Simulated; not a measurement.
# CuPt6: what a guessed cell relaxes into, part 2 of 3

Where does this trial cell of CuPt6 go when cell and atoms are let free?

DFT PBE, scalar-relativistic, plane waves, PAW. Earlier steps stand in the parts before.

## (3) Coarse relaxation

Contents of input.yaml:

```yaml
crystal:
  lattice:
    - [-3.31596846, 3.31596846, 3.31596846]
    - [3.31596846, -3.31596846, 3.31596846]
    - [3.31596846, 3.31596846, -3.31596846]
  atoms:
    - { symbol: Cu, position: [0.0, 0.0, 0.0] }
    - { symbol: Pt, position: [0.0, 0.29154766, 0.29154766] }
    - { symbol: Pt, position: [0.0, 0.70845234, 0.70845234] }
    - { symbol: Pt, position: [0.29154766, 0.0, 0.29154766] }
    - { symbol: Pt, position: [0.70845234, 0.0, 0.70845234] }
    - { symbol: Pt, position: [0.29154766, 0.29154766, 0.0] }
    - { symbol: Pt, position: [0.70845234, 0.70845234, 0.0] }
basis:
  ecutwfc: 420
kpoints:
  mp_grid: { grid: [4, 4, 4] }
hamiltonian:
  xc: pbe
scf:
  occupations: { method: gaussian, width: 0.1 }
  lower_state_search: "off"
output:
  forces: true
  stress: true
  eigenvalues: true
relax:
  adjacent_minimum: "off"
  f_tol: 0.04
  max_steps: 70
  cell: { stress_tol: 0.4 }
```

Command:

```sh
> dft run input.yaml --threads 1 --pin off --max-ram 2560MiB --backend cpu --events-out ev --progress --plain --runs-dir out
```

Standard output:

```text
Warning: RAYON_NUM_THREADS=1 ignored (pool sized by the plan → 1); use --threads N
Engine: dft, x86_64-unknown-linux-gnu
Pseudopotentials: kind: paw
Pseudopotential: Cu, paw, valence charge 19, recommended cutoff 420 eV (normal), Cu.paw
Pseudopotential: Pt, paw, valence charge 18, recommended cutoff 420 eV (normal), Pt.paw
Functional definition: PBE
  parameter kappa = 0.804
  parameter beta = 0.06672455060314922
  exchange = pbe_x(kappa = kappa, mu = beta*pi^2/3)
  correlation = pbe_c(beta = beta)
Crystal: 7 atoms, lattice volume = 145.845 Å³
Basis set: ecut = 420 eV, 2899 PW (Γ), exchange–correlation on 80×80×80 points (8 copies of the dense FFT grid, shifted against one another)
Bands: 77, of which v1, the nominal top of the filled ones, is band 64 counted from 1 (63 counted from 0)
Symmetry: 48 space group operations
Space group: Im-3m (ITA 229), of the structure as read, at distance tolerance 5.3e-5 Å
k-points: 8 of 64
Non-local potential: Cu, projectors of the file, l = 0: 3, l = 1: 2, l = 2: 3, l = 3: 1
Non-local potential: Pt, projectors of the file, l = 0: 3, l = 1: 2, l = 2: 2, l = 3: 1
PAW form: soft (Blöchl's): semilocal exchange-correlation on the pseudo side does not see the compensation charge
PAW one-centre angular grid: Cu, 590 points (default); XC on 64 Gauss nodes
PAW one-centre angular grid: Pt, 590 points (default); XC on 64 Gauss nodes
Initial density: superposition of atomic densities (neutral atoms: chi_scale 0, normalization atom), corrected by the library's trained network
Initial wavefunctions: pseudopotential atomic-orbital guess
Functional: x = pbe(κ = 0.804, μ = 0.2195149727645171), c = pbe(β = 0.06672455060314922)
SCF iter   1: F=—  HF=-81739.954448 eV  |F-HF|=—  |Δ(HF+E_count)|=         —  Δρ=2.03e-2  dr2=2.95e-1  ethr=1.77e-3  ⟨swp⟩=5.1  Hψ=2398  notcnv=0  defer=7
preconditioner: auto → Kerker (q_TF=auto, 2.666 Å⁻¹)  [metal: Δε(μ)=0.010 eV  Ē_g=7.886 eV  σ=0.100 eV  W_gap=0.05  n_scr=42 (ndim 8)  ℏωp=25.9 eV  f_vac=0.009  D(μ)=12.97/eV (n_scr^D=140)]
SCF iter   2: F=—  HF=-81739.915591 eV  |F-HF|=—  |Δ(HF+E_count)|=   3.89e-2  Δρ=1.04e-2  dr2=1.10e-1  ethr=2.32e-4  ⟨swp⟩=2.0  Hψ=819  notcnv=0  defer=13
SCF iter   3: F=—  HF=-81739.897591 eV  |F-HF|=—  |Δ(HF+E_count)|=   1.80e-2  Δρ=3.96e-3  dr2=1.39e-2  ethr=8.66e-5  ⟨swp⟩=2.0  Hψ=853  notcnv=0  defer=13
SCF iter   4: F=—  HF=-81739.893798 eV  |F-HF|=—  |Δ(HF+E_count)|=   3.79e-3  Δρ=1.15e-3  dr2=2.17e-3  ethr=1.10e-5  ⟨swp⟩=2.0  Hψ=1106  notcnv=0  defer=19
SCF iter   5: F=—  HF=-81739.893877 eV  |F-HF|=—  |Δ(HF+E_count)|=   7.88e-5  Δρ=2.58e-4  dr2=1.66e-4  ethr=1.71e-6  ⟨swp⟩=2.1  Hψ=779  notcnv=0  defer=21
SCF iter   6: F=—  HF=-81739.893896 eV  |F-HF|=—  |Δ(HF+E_count)|=   1.86e-5  Δρ=9.45e-5  dr2=1.21e-5  ethr=1.31e-7  ⟨swp⟩=2.0  Hψ=805  notcnv=0  defer=21
SCF iter   7: F=—  HF=-81739.893903 eV  |F-HF|=—  |Δ(HF+E_count)|=   6.92e-6  Δρ=3.45e-5  dr2=1.22e-6  ethr=9.51e-9  ⟨swp⟩=2.0  Hψ=805  notcnv=0  defer=21
SCF iter   8: F=—  HF=-81739.893904 eV  |F-HF|=—  |Δ(HF+E_count)|=   8.69e-7  Δρ=1.51e-5  dr2=2.57e-7  ethr=9.63e-10  ⟨swp⟩=2.0  Hψ=839  notcnv=0  defer=21
SCF iter   9: F=-81739.893904 eV  HF=-81739.893904 eV  |F-HF|=5.56e-9  |Δ(HF+E_count)|=   1.20e-7  Δρ=3.14e-6  dr2=1.54e-8  ethr=7.87e-11  ⟨swp⟩=9.0  Hψ=2633  notcnv=0
SCF 1 converged in 9 iterations: F = -81739.893904 eV  dr2 = 1.54e-8
relax step   1: F+E_penalty+E_count = -81739.89390372 eV  Δ(F+E_penalty+E_count) = +0.000e0 eV  max|allowed force component| = 1.453e1 eV/Å  Δτ_max = 0.0000 Å  P = +50.221 GPa  Ω = 145.845 Å³  (9 SCF iters, dr2 threshold 1.00e-7 eV, accepted)
Crystal: 7 atoms, lattice volume = 154.194 Å³
Basis set: ecut = 420 eV, 3043 PW (Γ), exchange–correlation on 80×80×80 points (8 copies of the dense FFT grid, shifted against one another)
Initial density: handed on by an earlier stage of this run
Initial wavefunctions: those handed on with the density
iter 1 solved again at ethr=3.91e-4 eV; its pass at ethr=3.10e-3 eV (dr2=4.97e-1 eV) is discarded
SCF iter   1: F=—  HF=-81750.055826 eV  |F-HF|=—  |Δ(HF+E_count)|=         —  Δρ=3.40e-2  dr2=4.97e-1  ethr=3.91e-4  ⟨swp⟩=1.2  Hψ=2643  notcnv=0
preconditioner: auto → LDOS  [metal: Δε(μ)=0.045 eV  Ē_g=7.071 eV  σ=0.100 eV  W_gap=0.24  n_scr=54 (ndim 8)  ℏωp=25.2 eV  f_vac=0.017  D(μ)=12.90/eV (n_scr^D=140)  β→1.0]
SCF iter   2: F=—  HF=-81750.058687 eV  |F-HF|=—  |Δ(HF+E_count)|=   2.86e-3  Δρ=1.42e-2  dr2=3.27e-1  ethr=3.91e-4  ⟨swp⟩=2.2  Hψ=1234  notcnv=0
SCF iter   3: F=—  HF=-81749.982058 eV  |F-HF|=—  |Δ(HF+E_count)|=   7.66e-2  Δρ=3.18e-3  dr2=2.48e-2  ethr=2.58e-4  ⟨swp⟩=2.1  Hψ=1024  notcnv=0  defer=41
SCF iter   4: F=—  HF=-81749.981589 eV  |F-HF|=—  |Δ(HF+E_count)|=   4.70e-4  Δρ=5.09e-3  dr2=2.53e-2  ethr=1.96e-5  ⟨swp⟩=2.0  Hψ=1002  notcnv=0  defer=41
SCF iter   5: F=—  HF=-81749.979218 eV  |F-HF|=—  |Δ(HF+E_count)|=   2.37e-3  Δρ=2.87e-3  dr2=1.14e-2  ethr=1.96e-5  ⟨swp⟩=2.0  Hψ=636  notcnv=0  defer=41
SCF iter   6: F=—  HF=-81749.979997 eV  |F-HF|=—  |Δ(HF+E_count)|=   7.79e-4  Δρ=3.61e-3  dr2=1.42e-2  ethr=9.00e-6  ⟨swp⟩=2.0  Hψ=597  notcnv=0  defer=41
SCF iter   7: F=—  HF=-81749.977943 eV  |F-HF|=—  |Δ(HF+E_count)|=   2.05e-3  Δρ=4.17e-4  dr2=1.74e-4  ethr=9.00e-6  ⟨swp⟩=2.0  Hψ=981  notcnv=0  defer=41
SCF iter   8: F=—  HF=-81749.977959 eV  |F-HF|=—  |Δ(HF+E_count)|=   1.63e-5  Δρ=5.41e-5  dr2=1.44e-6  ethr=1.37e-7  ⟨swp⟩=2.0  Hψ=852  notcnv=0  defer=39
SCF iter   9: F=-81749.977960 eV  HF=-81749.977960 eV  |F-HF|=1.03e-8  |Δ(HF+E_count)|=   1.35e-6  Δρ=1.21e-5  dr2=1.41e-7  ethr=5.51e-10  ⟨swp⟩=8.8  Hψ=2696  notcnv=0
SCF 2 converged in 9 iterations: F = -81749.977960 eV  dr2 = 1.41e-7
relax step   2: F+E_penalty+E_count = -81749.97796045 eV  Δ(F+E_penalty+E_count) = -1.008e1 eV  max|allowed force component| = 1.692e0 eV/Å  Δτ_max = 0.1950 Å  P = +9.131 GPa  Ω = 154.194 Å³  energy of the carried Pulay correction = -4.508e-3 eV  (9 SCF iters, dr2 threshold 7.00e-7 eV, accepted)
Crystal: 7 atoms, lattice volume = 161.361 Å³
Basis set: ecut = 420 eV, 3103 PW (Γ), exchange–correlation on 80×80×80 points (8 copies of the dense FFT grid, shifted against one another)
iter 1 solved again at ethr=1.34e-5 eV; its pass at ethr=3.10e-3 eV (dr2=1.70e-2 eV) is discarded
SCF iter   1: F=—  HF=-81750.334718 eV  |F-HF|=—  |Δ(HF+E_count)|=         —  Δρ=3.41e-3  dr2=1.96e-2  ethr=1.34e-5  ⟨swp⟩=2.0  Hψ=2943  notcnv=0
preconditioner: auto → LDOS  [metal: Δε(μ)=0.028 eV  Ē_g=6.741 eV  σ=0.100 eV  W_gap=0.16  n_scr=54 (ndim 8)  ℏωp=24.6 eV  f_vac=0.019  D(μ)=14.58/eV (n_scr^D=176)  β→1.0]
SCF iter   2: F=—  HF=-81750.337262 eV  |F-HF|=—  |Δ(HF+E_count)|=   2.54e-3  Δρ=3.08e-3  dr2=2.70e-2  ethr=1.34e-5  ⟨swp⟩=2.0  Hψ=1072  notcnv=0
SCF iter   3: F=—  HF=-81750.330301 eV  |F-HF|=—  |Δ(HF+E_count)|=   6.96e-3  Δρ=8.26e-4  dr2=7.02e-4  ethr=1.34e-5  ⟨swp⟩=2.1  Hψ=1048  notcnv=0
SCF iter   4: F=—  HF=-81750.330269 eV  |F-HF|=—  |Δ(HF+E_count)|=   3.16e-5  Δρ=4.63e-4  dr2=2.11e-4  ethr=5.53e-7  ⟨swp⟩=2.0  Hψ=1118  notcnv=0
SCF iter   5: F=—  HF=-81750.330313 eV  |F-HF|=—  |Δ(HF+E_count)|=   4.42e-5  Δρ=4.92e-4  dr2=2.91e-4  ethr=1.67e-7  ⟨swp⟩=1.0  Hψ=612  notcnv=0
SCF iter   6: F=—  HF=-81750.330313 eV  |F-HF|=—  |Δ(HF+E_count)|=   1.72e-7  Δρ=4.64e-4  dr2=2.50e-4  ethr=1.67e-7  ⟨swp⟩=1.0  Hψ=612  notcnv=0
SCF iter   7: F=—  HF=-81750.330283 eV  |F-HF|=—  |Δ(HF+E_count)|=   3.02e-5  Δρ=1.28e-4  dr2=2.06e-5  ethr=1.67e-7  ⟨swp⟩=2.0  Hψ=790  notcnv=0
SCF iter   8: F=-81750.330281 eV  HF=-81750.330281 eV  |F-HF|=2.48e-7  |Δ(HF+E_count)|=   1.68e-6  Δρ=2.39e-5  dr2=5.01e-7  ethr=5.51e-10  ⟨swp⟩=4.0  Hψ=2314  notcnv=0
SCF 3 converged in 8 iterations: F = -81750.330281 eV  dr2 = 5.01e-7
relax step   3: F+E_penalty+E_count = -81750.33028124 eV  Δ(F+E_penalty+E_count) = -3.523e-1 eV  max|allowed force component| = 9.809e-1 eV/Å  Δτ_max = 0.0100 Å  P = +3.410 GPa  Ω = 161.361 Å³  energy of the carried Pulay correction = -8.183e-3 eV  (8 SCF iters, dr2 threshold 7.00e-7 eV, accepted)
[... 13 lines left out ...]
relax step   4: F+E_penalty+E_count = -81750.43655777 eV  Δ(F+E_penalty+E_count) = -1.063e-1 eV  max|allowed force component| = 2.934e-1 eV/Å  Δτ_max = 0.0290 Å  P = -0.504 GPa  Ω = 167.613 Å³  energy of the carried Pulay correction = -1.125e-2 eV  (8 SCF iters, dr2 threshold 7.00e-7 eV, accepted)
[... 12 lines left out ...]
relax step   5: F+E_penalty+E_count = -81750.44525192 eV  Δ(F+E_penalty+E_count) = -8.694e-3 eV  max|allowed force component| = 3.898e-3 eV/Å  Δτ_max = 0.0073 Å  P = -0.006 GPa  Ω = 166.652 Å³  energy of the carried Pulay correction = -1.079e-2 eV  (8 SCF iters, dr2 threshold 7.00e-7 eV, accepted)
Basis set: ecut = 420 eV, 3319 PW (Γ), exchange–correlation on 90×90×90 points (8 copies of the dense FFT grid, shifted against one another)
Initial wavefunctions: pseudopotential atomic-orbital guess (no wavefunctions were taken with the density)
iter 1 solved again at ethr=2.52e-7 eV; its pass at ethr=3.10e-3 eV (dr2=3.20e-4 eV) is discarded
SCF iter   1: F=—  HF=-81750.444156 eV  |F-HF|=—  |Δ(HF+E_count)|=         —  Δρ=7.81e-4  dr2=3.61e-5  ethr=2.52e-7  ⟨swp⟩=3.0  Hψ=3820  notcnv=0
preconditioner: auto → LDOS  [metal: Δε(μ)=0.016 eV  Ē_g=6.574 eV  σ=0.100 eV  W_gap=0.09  n_scr=54 (ndim 8)  ℏωp=24.2 eV  f_vac=0.026  D(μ)=16.19/eV (n_scr^D=200)  β→1.0]
SCF iter   2: F=—  HF=-81750.452206 eV  |F-HF|=—  |Δ(HF+E_count)|=   8.05e-3  Δρ=5.31e-4  dr2=3.60e-4  ethr=2.84e-8  ⟨swp⟩=2.0  Hψ=1121  notcnv=0
SCF iter   3: F=—  HF=-81750.452162 eV  |F-HF|=—  |Δ(HF+E_count)|=   4.39e-5  Δρ=2.43e-4  dr2=1.06e-4  ethr=2.84e-8  ⟨swp⟩=2.0  Hψ=1107  notcnv=0
SCF iter   4: F=—  HF=-81750.452157 eV  |F-HF|=—  |Δ(HF+E_count)|=   4.70e-6  Δρ=3.76e-4  dr2=1.48e-4  ethr=2.84e-8  ⟨swp⟩=2.0  Hψ=1126  notcnv=0
SCF iter   5: F=—  HF=-81750.452130 eV  |F-HF|=—  |Δ(HF+E_count)|=   2.66e-5  Δρ=9.72e-5  dr2=1.53e-5  ethr=2.84e-8  ⟨swp⟩=2.0  Hψ=1125  notcnv=0
SCF iter   6: F=—  HF=-81750.452149 eV  |F-HF|=—  |Δ(HF+E_count)|=   1.89e-5  Δρ=1.50e-5  dr2=1.74e-7  ethr=1.20e-8  ⟨swp⟩=1.8  Hψ=731  notcnv=0
SCF iter   7: F=—  HF=-81750.452417 eV  |F-HF|=—  |Δ(HF+E_count)|=   2.68e-4  Δρ=1.96e-6  dr2=5.36e-9  ethr=1.37e-10  ⟨swp⟩=2.0  Hψ=885  notcnv=0
SCF iter   8: F=-81750.452417 eV  HF=-81750.452417 eV  |F-HF|=5.82e-11  |Δ(HF+E_count)|=   3.75e-9  Δρ=5.45e-7  dr2=5.65e-10  ethr=3.53e-12  ⟨swp⟩=4.0  Hψ=2075  notcnv=0
SCF 6 converged in 8 iterations: F = -81750.452417 eV  dr2 = 5.65e-10
relax step   6: F+E_penalty+E_count = -81750.45241695 eV  Δ(F+E_penalty+E_count) = -7.165e-3 eV  max|allowed force component| = 4.100e-3 eV/Å  Δτ_max = 0.0000 Å  P = -0.007 GPa  Ω = 166.652 Å³  stress off target by 7.27e-3 GPa  SCF on the basis re-selected at this cell (its energy is not comparable with the rows above)  (8 SCF iters)
basis re-selected at this cell: Δ(F+E_penalty+E_count) = -7.165e-3 eV, ΔP = -0.001 GPa vs the last step (what re-selecting the basis moved, of the pressure what is left beyond the Pulay correction that the steps carried, after the strain that the cell walked since its last selection, with what the two solves' SCF thresholds leave and, on support functions, any second-order correction that the steps lacked; it is no measure of the basis error at this ecutwfc). The dense FFT grid was sized anew with the basis: this SCF ran on 45×45×45 points, the steps before it on 40×40×40, so part of this shift can come from that change (see relax.cell in the input reference). This SCF's stress stands 7.27e-3 GPa from its target on what of the cell is left free (relax.cell.stress_tol is 4.00e-1 GPa) and its largest allowed force component is 4.10e-3 eV/Å (relax.f_tol is 4.00e-2 eV/Å): within both
SCF converged after 8 iterations
Free energy (F): -81750.452417 eV
Harris-Foulkes:  -81750.452417 eV  (|F-HF|=5.82e-11)
Internal energy: -81750.371456 eV  (E = F + TS)
E sigma→0 (E₀):  -81750.411936 eV
Entropy (-TS):   -0.080961 eV (-11.566 meV/atom)
Fermi energy:    11.207572 eV
--- Per-component energies (eV) ---
  E_band       = -2412.470256
  E_kinetic    = 4116.782304
  E_local      = -20912.928782  (includes V_loc(G=0)·N_el)
  E_nonlocal   = 1598.325962
  E_hartree    = 8438.422285
  E_xc         = -1645.414806
  E_vxc        = -1911.638937  (∫ρ·V_xc dr)
  E_paw        = -58386.383505  (= ΣΔE_a)
  E_vpaw       = -2179.854398  (= ΣTr[D̂ρ^β])
  E_aug_tail   = 0.001486  (compensation charges beyond the density's cutoff)
  E_ewald      = -14959.176400
  E_smearing   = -0.080961  (= −TS)
  E_closure    = 0.000000  (closes the sum)
  Σ components = -81750.452417   (vs F -81750.452417, Δ=0.00e0)
--- Forces (eV/Å), atoms counted from 1 ---
  atom   1  Cu     0.00000000    -0.00000000     0.00000000
  atom   2  Pt     0.00410009    -0.00000000     0.00000000
  atom   3  Pt    -0.00410009    -0.00000000     0.00000000
  atom   4  Pt    -0.00000000     0.00410009     0.00000000
  atom   5  Pt    -0.00000000    -0.00410009    -0.00000000
  atom   6  Pt    -0.00000000    -0.00000000     0.00410009
  atom   7  Pt     0.00000000     0.00000000    -0.00410009
  max |Σ_I F_I| component: 1.39e-17 eV/Å
--- Stress (GPa, compression-positive) ---
       -0.007271      -0.000000       0.000000
        0.000000      -0.007271       0.000000
       -0.000000       0.000000      -0.007271
  P = ⅓ Tr σ = -0.0073 GPa (-0.073 kbar)
--- Band table (eV; the first three rows and the last of 8) ---
  k-point 0: bands = ["-101.7576", "-86.1297", "-86.1278", "-86.1278", "-86.0906", "-86.0906", "-86.0906", "-59.1453", "-59.1453", "-59.1453", "-41.0929", "-41.0527", "-41.0527", "-40.5548", "-40.5548", "-40.5548", "-40.1573", "-40.1573", "-40.1573", "-40.1555", "-40.1555", "-40.1555", "-40.1165", "-40.1165", "-40.1165", "-40.0901", "-40.0901", "-40.0901", "3.8009", "5.5859", "5.5859", "6.9019", "6.9019", "6.9019", "7.2428", "7.4362", "7.4362", "7.4362", "8.1611", "8.1611", "8.1611", "9.0108", "9.0108", "9.5801", "9.5801", "9.5801", "9.7710", "9.7710", "9.9730", "9.9730", "9.9730", "10.0889", "10.2448", "10.2448", "10.2448", "10.4118", "10.4118", "10.7715", "10.8011", "10.8011", "10.8011", "11.4157", "11.4157", "11.4157", "11.8337", "12.3649", "12.3649", "12.5318", "12.5318", "12.5318", "15.8685", "15.8685", "15.8685", "16.6767", "16.6767", "16.6767", "20.6332"]
  k-point 1: bands = ["-101.7576", "-86.1293", "-86.1281", "-86.1279", "-86.0909", "-86.0906", "-86.0902", "-59.1453", "-59.1453", "-59.1453", "-41.0821", "-41.0564", "-41.0546", "-40.5640", "-40.5548", "-40.5507", "-40.1639", "-40.1601", "-40.1565", "-40.1565", "-40.1563", "-40.1509", "-40.1123", "-40.1109", "-40.1090", "-40.0957", "-40.0936", "-40.0929", "4.1718", "5.6537", "5.7883", "6.6131", "6.7420", "6.7653", "7.2919", "7.3308", "7.5493", "7.8143", "8.2687", "8.3399", "8.4874", "8.5393", "8.7647", "9.2566", "9.2795", "9.3066", "9.4434", "9.6093", "9.7153", "9.7882", "10.0100", "10.0521", "10.1631", "10.2507", "10.3183", "10.4323", "10.5848", "10.5935", "10.7720", "10.8202", "10.8432", "10.9821", "11.1224", "11.2254", "11.3216", "11.8958", "12.1558", "13.0056", "13.8577", "14.4954", "14.5875", "15.6998", "16.8315", "17.5814", "18.5551", "18.9385", "18.9417"]
  k-point 2: bands = ["-101.7576", "-86.1285", "-86.1285", "-86.1284", "-86.0911", "-86.0906", "-86.0899", "-59.1453", "-59.1453", "-59.1453", "-41.0668", "-41.0607", "-41.0601", "-40.5735", "-40.5548", "-40.5466", "-40.1696", "-40.1625", "-40.1570", "-40.1567", "-40.1565", "-40.1440", "-40.1045", "-40.1032", "-40.1027", "-40.1013", "-40.1006", "-40.1001", "4.6846", "6.0309", "6.1700", "6.4267", "6.4370", "6.6207", "6.6860", "6.8611", "8.0517", "8.0696", "8.2741", "8.2862", "8.4119", "8.4958", "8.8332", "9.1259", "9.1794", "9.3575", "9.3782", "9.4349", "9.5440", "9.6198", "9.6275", "9.9777", "10.1627", "10.2262", "10.2298", "10.3129", "10.4087", "10.4720", "10.5772", "10.7795", "10.9015", "11.0021", "11.0904", "11.1503", "11.4129", "11.6829", "12.0871", "13.2547", "13.9400", "15.1465", "15.3911", "16.5498", "17.4184", "19.1720", "19.3391", "19.6077", "20.1547"]
  k-point 7: bands = ["-101.7576", "-86.1296", "-86.1278", "-86.1278", "-86.0906", "-86.0906", "-86.0906", "-59.1453", "-59.1453", "-59.1453", "-41.0916", "-41.0534", "-41.0534", "-40.5548", "-40.5548", "-40.5548", "-40.1605", "-40.1605", "-40.1605", "-40.1524", "-40.1524", "-40.1524", "-40.1158", "-40.1158", "-40.1158", "-40.0907", "-40.0907", "-40.0907", "4.1613", "5.5095", "5.5095", "6.9654", "6.9654", "6.9654", "7.3178", "7.3178", "7.3178", "8.2981", "8.2981", "8.5002", "8.5002", "8.5002", "9.1518", "9.5479", "9.5479", "9.6228", "9.7149", "9.7149", "9.7149", "9.8257", "9.8257", "9.8257", "10.0505", "10.4233", "10.4233", "10.4233", "10.5914", "10.5914", "10.5914", "10.7323", "10.7323", "10.7844", "10.7844", "10.7844", "11.2772", "11.2772", "11.4153", "11.4153", "11.4153", "14.3333", "18.0044", "18.0044", "18.0044", "18.2708", "18.2708", "18.2708", "22.3239"]
--- Relaxed structure (5 steps of the walk, 5 accepted, 1 SCFs on fresh bases) ---
  F+E_penalty+E_count = -81750.45241695 eV   max|allowed force component| = 4.100e-3 eV/Å   (the final SCF, on the basis selected at the relaxed cell)
  cell:  # Å, volume = 166.6523 Å³
    - [-3.4667067315019926, 3.466706731501993, 3.466706731501993]
    - [3.4667067315019926, -3.466706731501993, 3.466706731501993]
    - [3.4667067315019926, 3.466706731501993, -3.466706731501993]
  atoms:
    - { symbol: Cu, position: [-2.242038569557971e-18, -2.839915521440094e-18, -1.6441616176758436e-18] }
    - { symbol: Pt, position: [-2.2420385695579696e-18, 0.32572171031103714, 0.32572171031103714] }
    - { symbol: Pt, position: [-2.242038569557969e-18, 0.674278289688963, 0.674278289688963] }
    - { symbol: Pt, position: [0.32572171031103714, -2.8399155214400965e-18, 0.32572171031103714] }
    - { symbol: Pt, position: [0.674278289688963, -2.839915521440096e-18, 0.674278289688963] }
    - { symbol: Pt, position: [0.32572171031103714, 0.32572171031103714, -1.6441616176758451e-18] }
    - { symbol: Pt, position: [0.674278289688963, 0.674278289688963, -1.6441616176758446e-18] }
```

Wall time 15 s (1 thread of AMD EPYC 9R45 (Zen 5), shared host); peak memory 0.63 GiB.

Relaxation path:

| step | energy from step 1 (eV/cell) | largest force component (eV/Å) | pressure (GPa) | volume (Å³) |
| --- | --- | --- | --- | --- |
| 1 | 0.0000 | 14.5284 | 50.22 | 145.84 |
| 2 | -10.0841 | 1.6919 | 9.13 | 154.19 |
| 3 | -10.4364 | 0.9809 | 3.41 | 161.36 |
| 4 | -10.5427 | 0.2934 | -0.50 | 167.61 |
| 5 | -10.5513 | 0.0039 | -0.01 | 166.65 |
| 6 | -10.5585 | 0.0041 | -0.01 | 166.65 |

Step 1 is the start. Step 6 repeats the geometry before it on a plane-wave basis chosen anew for that cell, so its energy need not be comparable with the rows above.

Lengths and angles in the start's conventional setting:

|  | before | after | change |
| --- | --- | --- | --- |
| a (Å) | 6.632 | 6.933 | +4.5 % |
| b (Å) | 6.632 | 6.933 | +4.5 % |
| c (Å) | 6.632 | 6.933 | +4.5 % |
| volume (Å³/atom) | 20.83 | 23.81 | +14.3 % |
| shortest distance (Å) | 1.934 | 2.258 | +16.8 % |
| space group (0.01 Å) | Im-3m | Im-3m | same |

The run keeps the 48 symmetry operations of the start, so it could not have lowered the symmetry.

(Part 2 of 3 ends here.)
